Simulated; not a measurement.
# IrRu: further runs on a relaxed guess, part 2 of 2

Aim: for this structure of IrRu, get its elastic tensor and repeat the electronic structure at other levels of theory.

DFT PBE, scalar-relativistic, plane waves, PAW.

## (3) The same geometry with r2SCAN

Contents of input.yaml:

```yaml
crystal:
  lattice:
    - [2.7384939435, 0.0, 0.0]
    - [-1.3692469717, 2.3716053232, 0.0]
    - [0.0, 0.0, 4.3526038992]
  atoms:
    - { symbol: Ru, position: [0.6666666667, 0.3333333333, 0.0] }
    - { symbol: Ir, position: [0.0, 0.0, 0.5] }
basis:
  ecutwfc: 500
kpoints:
  mp_grid: { grid: [24, 24, 14] }
  band_path:
    path:
      - [[0.0, 0.0, 0.0], [0.5, 0.0, 0.0], [0.33333333, 0.33333333, 0.0], [0.0, 0.0, 0.0], [0.0, 0.0, 0.5], [0.5, 0.0, 0.5], [0.33333333, 0.33333333, 0.5], [0.0, 0.0, 0.5]]
      - [[0.5, 0.0, 0.5], [0.5, 0.0, 0.0]]
      - [[0.33333333, 0.33333333, 0.5], [0.33333333, 0.33333333, 0.0]]
    npoints: 14
hamiltonian:
  xc: r2scan
scf:
  occupations: { method: gaussian, width: 0.1 }
  n_extra_bands: 6
output:
  forces: true
  stress: true
  eigenvalues: true
  populations: true
  dos: { projected: true, de: 0.02, nscf_kmesh: { grid: [29, 29, 17] } }
  bader: true
  write_density: true
  write_potential: true
  elf: true
  volumetric_format: npy
```

On the command line:

```sh
$ dft run input.yaml --threads 1 --pin off --max-ram 2560MiB --backend cpu --events-out ev --progress --plain --runs-dir out
```

Log:

```text
Warning: RAYON_NUM_THREADS=1 ignored (pool sized by the plan → 1); use --threads N
scf.n_extra_bands = 6 over 17 filled bands (N_el = 33.0): the run solves 23 bands
Engine: dft, x86_64-unknown-linux-gnu
Pseudopotentials: kind: paw
Pseudopotential: Ru, paw, valence charge 16, recommended cutoff 500 eV (meta_gga), Ru.paw
Pseudopotential: Ir, paw, valence charge 17, recommended cutoff 500 eV (meta_gga), Ir.paw
Functional definition: r2SCAN
  parameter k0 = 0.174
  parameter k1 = 0.065
  parameter a1 = 4.9479
  exchange = r2scan_x(k0 = k0, k1 = k1, a1 = a1)
  correlation = r2scan_c
Crystal: 2 atoms, lattice volume = 28.269 Å³
Basis set: ecut = 500 eV, 711 PW (Γ), exchange–correlation on 80×80×128 points (64 copies of the dense FFT grid, shifted against one another)
Bands: 23, of which v1, the nominal top of the filled ones, is band 17 counted from 1 (16 counted from 0)
Symmetry: 12 space group operations
Space group: P-6m2 (ITA 187), of the structure as read, at distance tolerance 3.0e-5 Å
k-points: 488 of 8064 (time reversal used)
Non-local potential: Ru, projectors of the file, l = 0: 3, l = 1: 2, l = 2: 2, l = 3: 1
Non-local potential: Ir, projectors of the file, l = 0: 3, l = 1: 2, l = 2: 2, l = 3: 1
PAW form: soft (Blöchl's): semilocal exchange-correlation on the pseudo side does not see the compensation charge
PAW frozen core: Ru, regenerated for the run's functional (the file was generated under x = pbe(κ = 0.804, μ = 0.2195149727645171), c = pbe(β = 0.06672455060314922))
PAW frozen core: Ir, regenerated for the run's functional (the file was generated under x = pbe(κ = 0.804, μ = 0.2195149727645171), c = pbe(β = 0.06672455060314922))
PAW one-centre angular grid: Ru, 590 points (default); XC on 160 Gauss nodes
PAW one-centre angular grid: Ir, 590 points (default); XC on 160 Gauss nodes
Initial density: superposition of atomic densities (neutral atoms: chi_scale 0, normalization atom), corrected by the library's trained network
Initial wavefunctions: pseudopotential atomic-orbital guess
Functional: x = r2scan, c = r2scan; τ floored in thin density (d = 2e-4 eV/Å³)
SCF iter   1: F=—  HF=-17839.453350 eV  |F-HF|=—  |Δ(HF+E_count)|=         —  Δρ=1.86e-2  dr2=1.35e-1  dr2_τ=5.60e-2  ethr=1.77e-3  ⟨swp⟩=5.0  Hψ=45974  notcnv=0  defer=49
preconditioner: auto → none  [metal: Δε(μ)=0.003 eV  Ē_g=11.004 eV  σ=0.100 eV  W_gap=0.02  n_scr=8 (ndim 8)  ℏωp=28.8 eV  f_vac=0.000  D(μ)=1.76/eV (n_scr^D=22)  sad-step TF]
SCF iter   2: F=—  HF=-17839.481141 eV  |F-HF|=—  |Δ(HF+E_count)|=   2.78e-2  Δρ=9.94e-3  dr2=4.53e-2  dr2_τ=1.47e-2  ethr=4.08e-4  ⟨swp⟩=2.0  Hψ=17329  notcnv=0  defer=794
SCF iter   3: F=—  HF=-17839.481059 eV  |F-HF|=—  |Δ(HF+E_count)|=   8.14e-5  Δρ=5.19e-3  dr2=6.16e-3  dr2_τ=5.96e-4  ethr=1.37e-4  ⟨swp⟩=1.0  Hψ=10434  notcnv=0  defer=794
SCF iter   4: F=—  HF=-17839.483019 eV  |F-HF|=—  |Δ(HF+E_count)|=   1.96e-3  Δρ=1.69e-3  dr2=1.04e-3  dr2_τ=1.42e-4  ethr=1.87e-5  ⟨swp⟩=2.0  Hψ=16988  notcnv=0  defer=794
SCF iter   5: F=—  HF=-17839.483254 eV  |F-HF|=—  |Δ(HF+E_count)|=   2.35e-4  Δρ=7.37e-4  dr2=2.03e-4  dr2_τ=4.03e-6  ethr=3.17e-6  ⟨swp⟩=1.3  Hψ=10840  notcnv=0  defer=794
SCF iter   6: F=—  HF=-17839.483322 eV  |F-HF|=—  |Δ(HF+E_count)|=   6.78e-5  Δρ=1.75e-4  dr2=9.56e-6  dr2_τ=3.19e-7  ethr=6.14e-7  ⟨swp⟩=2.0  Hψ=12789  notcnv=0  defer=794
SCF iter   7: F=—  HF=-17839.483331 eV  |F-HF|=—  |Δ(HF+E_count)|=   9.06e-6  Δρ=2.84e-5  dr2=1.69e-7  dr2_τ=2.40e-8  ethr=2.90e-8  ⟨swp⟩=2.0  Hψ=14581  notcnv=0  defer=794
SCF iter   8: F=-17839.483331 eV  HF=-17839.483331 eV  |F-HF|=1.17e-8  |Δ(HF+E_count)|=   3.13e-7  Δρ=5.08e-6  dr2=3.90e-9  dr2_τ=2.70e-10  ethr=3.03e-10  ⟨swp⟩=12.2  Hψ=76772  notcnv=0
SCF 1 converged in 8 iterations: F = -17839.483331 eV  dr2 = 3.90e-9
NSCF: frozen V_eff on 129 k-points
NSCF: frozen V_eff on 765 k-points
SCF converged after 8 iterations
Free energy (F): -17839.483331 eV
Harris-Foulkes:  -17839.483331 eV  (|F-HF|=1.17e-8)
Internal energy: -17839.473444 eV  (E = F + TS)
E sigma→0 (E₀):  -17839.478387 eV
Entropy (-TS):   -0.009887 eV (-4.944 meV/atom)
Fermi energy:    24.068785 eV
--- Per-component energies (eV) ---
  E_band       = -187.521380
  E_kinetic    = 1135.464216
  E_local      = -2367.202088  (includes V_loc(G=0)·N_el)
  E_nonlocal   = 416.854061
  E_hartree    = 827.633520
  E_xc         = -439.049663
  E_vxc        = -599.510179  (∫ρ·V_xc dr)
  E_paw        = -12728.414330  (= ΣΔE_a)
  E_vpaw       = -467.828182  (= ΣTr[D̂ρ^β])
  E_aug_tail   = 0.000084  (compensation charges beyond the density's cutoff)
  E_vtau       = 39.432367  (kinetic-family band-sum trace: ∫τ·v_τ [+ j·A + Jᵃ·Aᵃ] dr)
  E_ewald      = -4684.131395
  E_core_change = -0.627849  (= ΣΔE_core)
  E_smearing   = -0.009887  (= −TS)
  E_closure    = 0.000000  (closes the sum)
  Σ components = -17839.483331   (vs F -17839.483331, Δ=0.00e0)
--- Forces (eV/Å), atoms counted from 1 ---
  atom   1  Ru     0.00000000     0.00000000     0.00000000
  atom   2  Ir     0.00000000     0.00000000     0.00000000
  max |Σ_I F_I| component: 3.70e-17 eV/Å
--- Stress (GPa, compression-positive) ---
       -6.786613       0.000000       0.000000
        0.000000      -6.786613       0.000000
        0.000000       0.000000      -7.218781
  P = ⅓ Tr σ = -6.9307 GPa (-69.307 kbar)
--- Band table (eV; the first three rows and the last of 488) ---
  k-point 0: bands = ["-70.8993", "-51.3385", "-27.2020", "-26.8404", "-26.8404", "-20.5795", "-20.1183", "-20.1183", "13.7878", "16.8579", "20.4251", "20.4251", "20.8915", "21.6831", "21.6831", "21.9362", "21.9362", "24.3295", "24.7378", "24.7378", "33.1276", "38.8661", "41.2947"]
  k-point 1: bands = ["-70.8993", "-51.3385", "-27.2005", "-26.8403", "-26.8403", "-20.5821", "-20.1183", "-20.1183", "13.8400", "16.8801", "20.3987", "20.3987", "20.8606", "21.5955", "21.5955", "22.0623", "22.0623", "24.1093", "24.7407", "24.7407", "33.4212", "38.7246", "41.5228"]
  k-point 2: bands = ["-70.8993", "-51.3387", "-27.1964", "-26.8403", "-26.8403", "-20.5895", "-20.1185", "-20.1185", "13.9919", "16.9451", "20.3343", "20.3343", "20.7716", "21.4487", "21.4487", "22.3144", "22.3144", "23.5335", "24.7413", "24.7413", "34.2182", "38.4426", "41.4155"]
  k-point 487: bands = ["-70.8494", "-51.2269", "-27.2657", "-27.2527", "-27.0928", "-20.6105", "-20.5982", "-20.4945", "18.2993", "18.3582", "19.0356", "19.0611", "19.9447", "20.9918", "22.1068", "22.3676", "24.6074", "24.8602", "31.8898", "31.9555", "32.2757", "34.2669", "34.7669"]
--- Löwdin populations: 2 sites ---
  site symbol       q [e]
     0     Ru     16.0006
     1     Ir     16.7086
  spilling = 0.008812 (of n_electrons = 33.000000)
--- Bader charges: 2 sites ---
  site symbol  charge [e]  shift [e]
     0     Ru      0.2057     0.0003
     1     Ir     -0.2057     0.0003
  estimated error of the sums over rays = 5.7e-4 e
```

Run time: 60 s. Hardware: 1 thread of Intel Xeon 6975P-C (Granite Rapids), shared host; peak memory 0.79 GiB.

Per atom:

```csv
atom,Löwdin electrons,Bader charge (e),Bader volume (Å³)
Ru1,16.00,+0.21,13.3
Ir2,16.71,-0.21,15.0
```

The Löwdin counts miss 0.29 of the 33 electrons, which the atomic orbitals do not span, so they are no charges.

bands.tsv at the labelled points (eV, zero at the Fermi level; the bands nearest the Fermi level):

| point | band 13 | band 14 | band 15 | band 16 | band 17 | band 18 | band 19 | band 20 |
| --- | --- | --- | --- | --- | --- | --- | --- | --- |
| Γ | -3.18 | -2.39 | -2.39 | -2.13 | -2.13 | 0.26 | 0.67 | 0.67 |
| M | -2.88 | -2.78 | -2.29 | 0.84 | 1.41 | 1.45 | 3.41 | 5.17 |
| K | -4.10 | -3.30 | -1.73 | 0.45 | 0.47 | 0.88 | 4.91 | 6.55 |
| Γ | -3.18 | -2.39 | -2.39 | -2.13 | -2.13 | 0.26 | 0.67 | 0.67 |
| A | -3.93 | -3.34 | -3.20 | -3.20 | -0.19 | -0.19 | 0.11 | 0.11 |
| L | -2.11 | -1.41 | -0.58 | -0.10 | 1.00 | 1.39 | 2.36 | 2.96 |
| H | -4.12 | -3.08 | -1.96 | -1.70 | 0.54 | 0.79 | 7.82 | 7.89 |
| A | -3.93 | -3.34 | -3.20 | -3.20 | -0.19 | -0.19 | 0.11 | 0.11 |
| L | -2.11 | -1.41 | -0.58 | -0.10 | 1.00 | 1.39 | 2.36 | 2.96 |
| M | -2.88 | -2.78 | -2.29 | 0.84 | 1.41 | 1.45 | 3.41 | 5.17 |
| H | -4.12 | -3.08 | -1.96 | -1.70 | 0.54 | 0.79 | 7.82 | 7.89 |
| K | -4.10 | -3.30 | -1.73 | 0.45 | 0.47 | 0.88 | 4.91 | 6.55 |

Counts of states by energy window (eV from the Fermi level), total and by projection:

| from | to | total | Ru 5s | Ru 4d | Ir 6s | Ir 5d |
| --- | --- | --- | --- | --- | --- | --- |
| -8 | -7 | 0.97 | 0.09 | 0.20 | 0.26 | 0.40 |
| -7 | -6 | 2.10 | 0.18 | 0.68 | 0.10 | 1.11 |
| -6 | -5 | 2.28 | 0.11 | 0.75 | 0.10 | 1.28 |
| -5 | -4 | 2.22 | 0.06 | 0.96 | 0.05 | 1.10 |
| -4 | -3 | 2.78 | 0.06 | 1.23 | 0.06 | 1.37 |
| -3 | -2 | 2.92 | 0.09 | 1.47 | 0.05 | 1.22 |
| -2 | -1 | 1.81 | 0.05 | 1.00 | 0.04 | 0.65 |
| -1 | 0 | 1.57 | 0.03 | 0.87 | 0.02 | 0.61 |
| 0 | 1 | 2.75 | 0.04 | 1.47 | 0.04 | 1.18 |
| 1 | 2 | 1.65 | 0.06 | 0.90 | 0.07 | 0.59 |
| 2 | 3 | 0.51 | 0.09 | 0.14 | 0.09 | 0.12 |
| 3 | 4 | 0.49 | 0.10 | 0.08 | 0.09 | 0.08 |
| 4 | 5 | 0.45 | 0.08 | 0.05 | 0.11 | 0.05 |
| 5 | 6 | 0.45 | 0.07 | 0.04 | 0.10 | 0.04 |

Below -8 eV lie 16 or so more states.

Density in a lattice plane of the grid's cell (edges 2.74 and 4.35 Å, at 0.000 of the third edge), which holds Ir.

Ten even steps from ' ' (0.28 e/Å³) to '@' (8.93 e/Å³):
```
            ..........          
                                
                                
                                
                                
......                      ....
==--::..                  ..::--
%%##**--::              ::--**##
@@@@%%++--..          ..--++%%@@
@@@@@@**--..          ..--**@@@@
@@@@%%++--..          ..--++%%@@
%%##**--::              ::--**##
==--::..                  ..::--
......                      ....
                                
                                
                                
                                
            ..........          
            ..........          
```
Columns run along the first of these edges and rows up along the second, over one cell in 16 and 20 even steps from the bottom left corner. Atoms in the plane (fractional): Ir at (1.00, 0.50).

ELF in the same plane.

Ten even steps from '0' (0.18) to '9' (0.66):
```
2110124555421011
2211112232211112
3322100000001223
2222210000012222
1222221101122222
4433222222222334
8875322222223578
9998632232236899
5799742232247997
1489852232258984
5799742232247997
9998632232236899
8875322222223578
4433222222222334
1222221101122222
2222210000012222
3322100000001223
2211112232211112
2110124555421011
1110134666431011
```
Columns run along the first of these edges and rows up along the second, over one cell in 16 and 20 even steps from the bottom left corner. Atoms in the plane (fractional): Ir at (1.00, 0.50).

Both are smooth fields of the valence electrons: close to the nuclei they are not physical.

## (4) Changed: scf.algorithm direct_min

Contents of input.yaml:

```yaml
crystal:
  lattice:
    - [2.7384939435, 0.0, 0.0]
    - [-1.3692469717, 2.3716053232, 0.0]
    - [0.0, 0.0, 4.3526038992]
  atoms:
    - { symbol: Ru, position: [0.6666666667, 0.3333333333, 0.0] }
    - { symbol: Ir, position: [0.0, 0.0, 0.5] }
basis:
  ecutwfc: 500
kpoints:
  mp_grid: { grid: [24, 24, 14] }
hamiltonian:
  xc: r2scan
scf:
  occupations: { method: gaussian, width: 0.1 }
  algorithm: direct_min
output:
  forces: true
  eigenvalues: true
  stress: true
```

On the command line:

```sh
$ dft run input.yaml --threads 1 --pin off --max-ram 2560MiB --backend cpu --events-out ev --progress --plain --runs-dir out
```

Log (excerpt; [...] marks lines left out):

```text
Warning: RAYON_NUM_THREADS=1 ignored (pool sized by the plan → 1); use --threads N
[...]
Pseudopotentials: kind: paw
Pseudopotential: Ru, paw, valence charge 16, recommended cutoff 500 eV (meta_gga), Ru.paw
Pseudopotential: Ir, paw, valence charge 17, recommended cutoff 500 eV (meta_gga), Ir.paw
Functional definition: r2SCAN
[...]
Crystal: 2 atoms, lattice volume = 28.269 Å³
Basis set: ecut = 500 eV, 711 PW (Γ), exchange–correlation on 80×80×128 points (64 copies of the dense FFT grid, shifted against one another)
Bands: 21, of which v1, the nominal top of the filled ones, is band 17 counted from 1 (16 counted from 0)
Symmetry: 12 space group operations
Space group: P-6m2 (ITA 187), of the structure as read, at distance tolerance 3.0e-5 Å
k-points: 488 of 8064 (time reversal used)
[...]
SCF converged after 6 iterations
Stability not checked: this state was not tested for a lower state beside it, because a direct minimisation reached the state, and no test of it is asked (direct_minimisation; see scf.lower_state_search)
Free energy (F): -17839.483331 eV
[...]
E sigma→0 (E₀):  -17839.478387 eV
Entropy (-TS):   -0.009887 eV (-4.944 meV/atom)
Fermi energy:    24.068781 eV
[...]
--- Forces (eV/Å), atoms counted from 1 ---
  atom   1  Ru     0.00000000     0.00000000     0.00000000
  atom   2  Ir     0.00000000    -0.00000000     0.00000000
[...]
--- Stress (GPa, compression-positive) ---
       -6.786420       0.000000       0.000000
        0.000000      -6.786420       0.000000
        0.000000       0.000000      -7.218629
  P = ⅓ Tr σ = -6.9305 GPa (-69.305 kbar)
--- Band table (eV; the first three rows and the last of 488) ---
[... band rows left out ...]
[...]
```

Run time: 68 s. Hardware: 1 thread of Intel Xeon 6975P-C (Granite Rapids), shared host; peak memory 1.2 GiB.

| run | ending | energy change | pressure (GPa) | gap (eV) | force (eV/Å) | cycles | time |
| --- | --- | --- | --- | --- | --- | --- | --- |
| step 3 | converged | 0 | -6.9 | 0.00 | 0.00 | 8 | 60 s |
| variant | converged | 0.0 meV/atom | -6.9 | 0.00 | 0.00 | 6 | 68 s |

The changed solver doesn't alter the result here (within 0.5 meV/atom).

## (5) The levels side by side

| level | gap (eV) | pressure (GPa) | CPU time | against the first |
| --- | --- | --- | --- | --- |
| PBE | 0.00 | 0.0 | 48 s | × 1 |
| r2SCAN | 0.00 | -6.9 | 60 s | × 1.3 |

All at the geometry relaxed with the first.

## (6) What came out

What follows sums up all 2 parts.

| quantity | value |
| --- | --- |
| gap (r2SCAN) | none (metal) |
| states at the Fermi level (r2SCAN) | 1.68 per eV per cell |
| Bader charges (r2SCAN) | Ru +0.21, Ir -0.21 e |

**Reading.** All levels find a metal. At this fixed cell r2SCAN gives -6.9 GPa, so it would relax to a smaller volume. These runs have no spin-orbit coupling; with Ir it would split and shift bands.
